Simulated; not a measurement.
# BeBH (triplet): wave-function methods side by side at scale of all distances = 2.012, cc-pVDZ, part 2 of 2

Gaussian basis; cc-pVDZ, core rule «outside noble gas», up to 2 orbitals frozen.

## 11. CASSCF and MRCISD+Q, 6 electrons in 9 orbitals

The input, in.yaml:

```yaml
crystal:
  periodic: [false, false, false]
  atoms:
    - {symbol: B, position_ang: [0.000000, 0.000000, 0.418106]}
    - {symbol: Be, position_ang: [0.000000, 0.000000, -3.229274]}
    - {symbol: H, position_ang: [0.000000, 0.000000, 2.811168]}
basis:
  gaussian: {orbitals: cc-pVDZ}
magnetization: {spin_polarized: false, initial_magnetization: 2}
correlation: {method: fic_mrcisd_q, electrons: outside_noble_gas, active_space: {window: {electrons: 6, orbitals: 9}, shells: [{species: B, l: s, shell: 2}, {species: B, l: p, shell: 2}, {species: Be, l: s, shell: 2}, {species: Be, l: p, shell: 2}, {species: H, l: s, shell: 1}]}}
```

On the command line:

```bash
dft run in.yaml --threads 1 --pin off --events-out ev --progress --plain --max-ram 2393MiB
```

Standard output, cut to the lines that bear on the results:

```text
Functional definition: HF
  name "HF"
  cite "Fock, Z. Phys. 61, 126 (1930) doi:10.1007/BF01340294"
  parent pbe
[...]
567 factors; integrals over basis functions are off by at most 2.3e-7 eV
[...]
mean field -1077.47059986 eV, -39.5963142089 hartree, gradient 3.0e-6 eV, S^2 2.000000; 12 other end points of the search recorded, 0 dependent functions left out
reference -1077.47059986 eV, -39.5963142089 hartree; 6, 4 occupied and 27, 29 virtual orbitals, 567 factors
state -1079.59035223 eV, -39.6742136717 hartree
contracted CI cycle   1: correlation 0.00000000 eV, 0.0000000000 hartree, residual 5.67e0 eV
contracted CI cycle   2: correlation -0.86913875 eV, -0.0319402601 hartree, residual 1.20e0 eV
contracted CI cycle   3: correlation -0.90257727 eV, -0.0331691030 hartree, residual 2.48e-1 eV
contracted CI cycle   4: correlation -0.90421123 eV, -0.0332291498 hartree, residual 6.28e-2 eV
contracted CI cycle   5: correlation -0.90430816 eV, -0.0332327120 hartree, residual 1.48e-2 eV
contracted CI cycle   6: correlation -0.90431298 eV, -0.0332328892 hartree, residual 3.08e-3 eV
contracted CI cycle   7: correlation -0.90431321 eV, -0.0332328975 hartree, residual 7.66e-4 eV
state -1079.59035223 eV, -39.6742136717 hartree; corrected -1080.51897785 eV, -39.7083400340 hartree
Total energy: -1080.51897785 eV, -39.7083400340 hartree
Checks for a lower state left out: starts, orbital_swaps
```

Wall time 4.6 s (1 thread of Arm Neoverse V1, shared host); peak memory 0.33 GiB.

From the report: 1,760 determinants; active occupations 1.89, 1.80, 1.00, 1.00, 0.07, 0.07, 0.06, 0.05, 0.05.

## 12. CASSCF and MRCISD+Q(relaxed), 6 electrons in 9 orbitals

The input, in.yaml:

```yaml
crystal:
  periodic: [false, false, false]
  atoms:
    - {symbol: B, position_ang: [0.000000, 0.000000, 0.418106]}
    - {symbol: Be, position_ang: [0.000000, 0.000000, -3.229274]}
    - {symbol: H, position_ang: [0.000000, 0.000000, 2.811168]}
basis:
  gaussian: {orbitals: cc-pVDZ}
magnetization: {spin_polarized: false, initial_magnetization: 2}
correlation: {method: fic_mrcisd_q_relaxed, electrons: outside_noble_gas, active_space: {window: {electrons: 6, orbitals: 9}, shells: [{species: B, l: s, shell: 2}, {species: B, l: p, shell: 2}, {species: Be, l: s, shell: 2}, {species: Be, l: p, shell: 2}, {species: H, l: s, shell: 1}]}}
```

Launched as before.

Standard output, cut to the lines that bear on the results:

```text
Functional definition: HF
  name "HF"
  cite "Fock, Z. Phys. 61, 126 (1930) doi:10.1007/BF01340294"
  parent pbe
[...]
567 factors; integrals over basis functions are off by at most 2.3e-7 eV
[...]
mean field -1077.47059986 eV, -39.5963142089 hartree, gradient 3.0e-6 eV, S^2 2.000000; 12 other end points of the search recorded, 0 dependent functions left out
reference -1077.47059986 eV, -39.5963142089 hartree; 6, 4 occupied and 27, 29 virtual orbitals, 567 factors
state -1079.59035223 eV, -39.6742136717 hartree
contracted CI cycle   1: correlation 0.00000000 eV, 0.0000000000 hartree, residual 5.67e0 eV
contracted CI cycle   2: correlation -0.86913875 eV, -0.0319402601 hartree, residual 1.29e0 eV
contracted CI cycle   3: correlation -0.91102952 eV, -0.0334797173 hartree, residual 5.03e-1 eV
contracted CI cycle   4: correlation -0.91815997 eV, -0.0337417565 hartree, residual 1.67e-1 eV
contracted CI cycle   5: correlation -0.91898936 eV, -0.0337722362 hartree, residual 7.50e-2 eV
contracted CI cycle   6: correlation -0.91919214 eV, -0.0337796882 hartree, residual 3.57e-2 eV
contracted CI cycle   7: correlation -0.91923177 eV, -0.0337811445 hartree, residual 1.86e-2 eV
contracted CI cycle   8: correlation -0.91924435 eV, -0.0337816068 hartree, residual 1.14e-2 eV
contracted CI cycle   9: correlation -0.91924991 eV, -0.0337818111 hartree, residual 6.64e-3 eV
contracted CI cycle  10: correlation -0.91925210 eV, -0.0337818916 hartree, residual 4.96e-3 eV
contracted CI cycle  11: correlation -0.91925309 eV, -0.0337819281 hartree, residual 3.10e-3 eV
contracted CI cycle  12: correlation -0.91925341 eV, -0.0337819398 hartree, residual 1.63e-3 eV
contracted CI cycle  13: correlation -0.91925350 eV, -0.0337819429 hartree, residual 7.61e-4 eV
state -1079.59035223 eV, -39.6742136717 hartree; corrected -1080.53520389 eV, -39.7089363298 hartree
Total energy: -1080.53520389 eV, -39.7089363298 hartree
Checks for a lower state left out: starts, orbital_swaps
```

Wall time 6 s (1 thread of Arm Neoverse V1, shared host); peak memory 0.33 GiB.

From the report: 1,760 determinants; active occupations 1.89, 1.80, 1.00, 1.00, 0.07, 0.07, 0.06, 0.05, 0.05.

## 13. CASSCF and NEVPT2, 6 electrons in 9 orbitals

The input, in.yaml:

```yaml
crystal:
  periodic: [false, false, false]
  atoms:
    - {symbol: B, position_ang: [0.000000, 0.000000, 0.418106]}
    - {symbol: Be, position_ang: [0.000000, 0.000000, -3.229274]}
    - {symbol: H, position_ang: [0.000000, 0.000000, 2.811168]}
basis:
  gaussian: {orbitals: cc-pVDZ}
magnetization: {spin_polarized: false, initial_magnetization: 2}
correlation: {method: sc_nevpt2, electrons: outside_noble_gas, active_space: {window: {electrons: 6, orbitals: 9}, shells: [{species: B, l: s, shell: 2}, {species: B, l: p, shell: 2}, {species: Be, l: s, shell: 2}, {species: Be, l: p, shell: 2}, {species: H, l: s, shell: 1}]}}
```

The command is unchanged.

Standard output, cut to the lines that bear on the results:

```text
Functional definition: HF
  name "HF"
  cite "Fock, Z. Phys. 61, 126 (1930) doi:10.1007/BF01340294"
  parent pbe
[...]
567 factors; integrals over basis functions are off by at most 2.3e-7 eV
[...]
mean field -1077.47059986 eV, -39.5963142089 hartree, gradient 3.0e-6 eV, S^2 2.000000; 12 other end points of the search recorded, 0 dependent functions left out
reference -1077.47059986 eV, -39.5963142089 hartree; 6, 4 occupied and 27, 29 virtual orbitals, 567 factors
state -1079.59035223 eV, -39.6742136717 hartree
state -1079.59035223 eV, -39.6742136717 hartree; corrected -1080.24481058 eV, -39.6982645725 hartree
Total energy: -1080.24481058 eV, -39.6982645725 hartree
Checks for a lower state left out: starts, orbital_swaps
```

It took 3 s on 1 thread of Arm Neoverse V1, shared host.

From the report: 1,760 determinants; active occupations 1.89, 1.80, 1.00, 1.00, 0.07, 0.07, 0.06, 0.05, 0.05.

## 14. Full CI

The input, in.yaml:

```yaml
crystal:
  periodic: [false, false, false]
  atoms:
    - {symbol: B, position_ang: [0.000000, 0.000000, 0.418106]}
    - {symbol: Be, position_ang: [0.000000, 0.000000, -3.229274]}
    - {symbol: H, position_ang: [0.000000, 0.000000, 2.811168]}
basis:
  gaussian: {orbitals: cc-pVDZ}
magnetization: {spin_polarized: false, initial_magnetization: 2}
correlation: {method: fci, electrons: outside_noble_gas}
```

Launched as before.

Standard output, cut to the lines that bear on the results:

```text
Functional definition: HF
  name "HF"
  cite "Fock, Z. Phys. 61, 126 (1930) doi:10.1007/BF01340294"
  parent pbe
[...]
567 factors; integrals over basis functions are off by at most 2.3e-7 eV
[...]
mean field -1077.47059986 eV, -39.5963142089 hartree, gradient 3.0e-6 eV, S^2 2.000000; 12 other end points of the search recorded, 0 dependent functions left out
[...]
determinant -1077.47059986 eV, -39.5963142089 hartree, with singles and doubles -1080.45978843 eV, -39.7061648630 hartree
determinant -1075.21508497 eV, -39.5134255657 hartree, with singles and doubles -1078.53202474 eV, -39.6353208540 hartree
determinant -1075.08279747 eV, -39.5085640897 hartree, with singles and doubles -1078.38820659 eV, -39.6300356346 hartree
2 core orbitals not correlated: weight in the atoms' cores, before any rotation towards them, 1.000 or more for the frozen orbitals, at most 0.000 for the correlated occupied ones
reference -1077.47059986 eV, -39.5963142089 hartree; 4, 2 occupied and 27, 29 virtual orbitals, 567 factors
state -1080.51552158 eV, -39.7082130182 hartree
Total energy: -1080.51552158 eV, -39.7082130182 hartree
```

Wall time 65 s (1 thread of Arm Neoverse V1, shared host); peak memory 0.7 GiB.

From the report: 5,050,836 determinants, symmetry B1.

## 15. How many determinants matter

Natural occupations of the FCI state about the gap (report; correlated orbitals 1 to 10): 1.877, 1.814, 0.998, 0.986, 0.068, 0.060, 0.059, 0.051, 0.049, 0.008. The count of effectively unpaired electrons, Σ n²(2 − n)², is 2.23; a single determinant of this spin has 2.

## 16. All levels against the top one

The yardstick is full CI for this spin, exact in this basis with these frozen cores. Rows without a time are mean-field rows or come out of runs for another level: lower rungs of the coupled-cluster runs, CASSCF and MRCISD of the multireference runs, or the Hartree-Fock search. The times of RCCSD(T), UCCSD(T) include forces.

Differences are taken before rounding.

| method | energy from the lowest ROHF (kcal/mol) | from FCI (kcal/mol) | time |
| --- | --- | --- | --- |
| ROHF | 0.00 | +70.22 |  |
| UHF | -3.52 | +66.70 | 0.51 s |
| RMP2 | -43.05 | +27.17 |  |
| UMP2 | -42.76 | +27.46 |  |
| CISD | -64.17 | +6.05 | 0.96 s |
| RCCSD | -69.01 | +1.21 |  |
| UCCSD | -69.04 | +1.18 |  |
| RCCSD(T) | -69.85 | +0.37 | 2.3 s |
| UCCSD(T) | -69.85 | +0.37 | 4.1 s |
| BCCD(T) | -69.84 | +0.38 | 2.1 s |
| RCCSDT | -70.20 | +0.02 |  |
| UCCSDT | -70.20 | +0.02 |  |
| RCCSDT(Q) | -70.21 | 0.00 | 6.5 s |
| UCCSDT(Q) | -70.22 | 0.00 | 9 s |
| CASSCF pair | -12.24 | +57.98 |  |
| NEVPT2 pair | -46.03 | +24.19 | 0.91 s |
| MRCISD pair | -65.65 | +4.57 |  |
| MRCISD+Q pair | -72.43 | -2.22 | 1.2 s |
| CASSCF valence | -48.88 | +21.33 |  |
| NEVPT2 valence | -63.98 | +6.24 | 3 s |
| MRCISD valence | -69.74 | +0.48 |  |
| MRCISD+Q valence | -70.30 | -0.08 | 4.6 s |
| MRCISD+Q(relaxed) valence | -70.67 | -0.45 | 6 s |
| FCI | -70.22 | 0 | 65 s |

Among the levels timed on like hardware and quicker than the yardstick, those that no quicker one beats, quickest first: UHF (0.51 s, +66.70 kcal/mol); NEVPT2 pair (0.91 s, +24.19 kcal/mol); CISD (0.96 s, +6.05 kcal/mol); MRCISD+Q pair (1.2 s, -2.22 kcal/mol); BCCD(T) (2.1 s, +0.38 kcal/mol); RCCSD(T) (2.3 s, +0.37 kcal/mol); MRCISD+Q valence (4.6 s, -0.08 kcal/mol); RCCSDT(Q) (6.5 s, 0.00 kcal/mol); UCCSDT(Q) (9 s, 0.00 kcal/mol).

## 17. What came out

This closing draws on all 2 parts.

| quantity | value |
| --- | --- |
| FCI from the ROHF energy | -3.0450 eV |
| RMP2 from FCI | +27.17 kcal/mol |
| UMP2 from FCI | +27.46 kcal/mol |
| RCCSD from FCI | +1.21 kcal/mol |
| RCCSD(T) from FCI | +0.37 kcal/mol |
| UCCSD(T) from FCI | +0.37 kcal/mol |
| RCCSDT(Q) from FCI | 0.00 kcal/mol |
| UCCSDT(Q) from FCI | 0.00 kcal/mol |
| NEVPT2 pair from FCI | +24.19 kcal/mol |
| MRCISD+Q pair from FCI | -2.22 kcal/mol |
| NEVPT2 valence from FCI | +6.24 kcal/mol |
| levels within 1 kcal/mol (43 meV) | RCCSD(T), UCCSD(T), BCCD(T), RCCSDT, UCCSDT, RCCSDT(Q), UCCSDT(Q), MRCISD valence, MRCISD+Q valence, MRCISD+Q(relaxed) valence |
| T1 diagnostic | 0.027 |
| effectively unpaired electrons | 2.23 |

RCCSD(T) misses by +0.37 kcal/mol, 0.5 % of the correlation energy. MRCISD+Q pair, MRCISD+Q valence, MRCISD+Q(relaxed) valence fall below full CI: the +Q correction isn't variational, and the cores differ from full CI's. The occupations show static correlation (2.23 effectively unpaired electrons where one determinant has 2). Of the multireference levels listed MRCISD+Q valence comes nearest in total energy (-0.08 kcal/mol), which doesn't show that its space is the better one. These misses are within one basis, not against nature; the frozen cores of restricted and unrestricted runs differ, which can shift their rows.

Levels on UHF freeze UHF's core orbitals, full CI those of ROHF, so the U rows can settle a little off it for that reason alone.

With open shells the CI space here admits some higher excitations, so it is larger than plain CISD.

UCCSDT(Q) reaches 0.00 kcal/mol from the reference in 9 s, where FCI took 65 s; the quickest level in the cost chart, UHF, takes 0.51 s and misses by 66.70 kcal/mol.
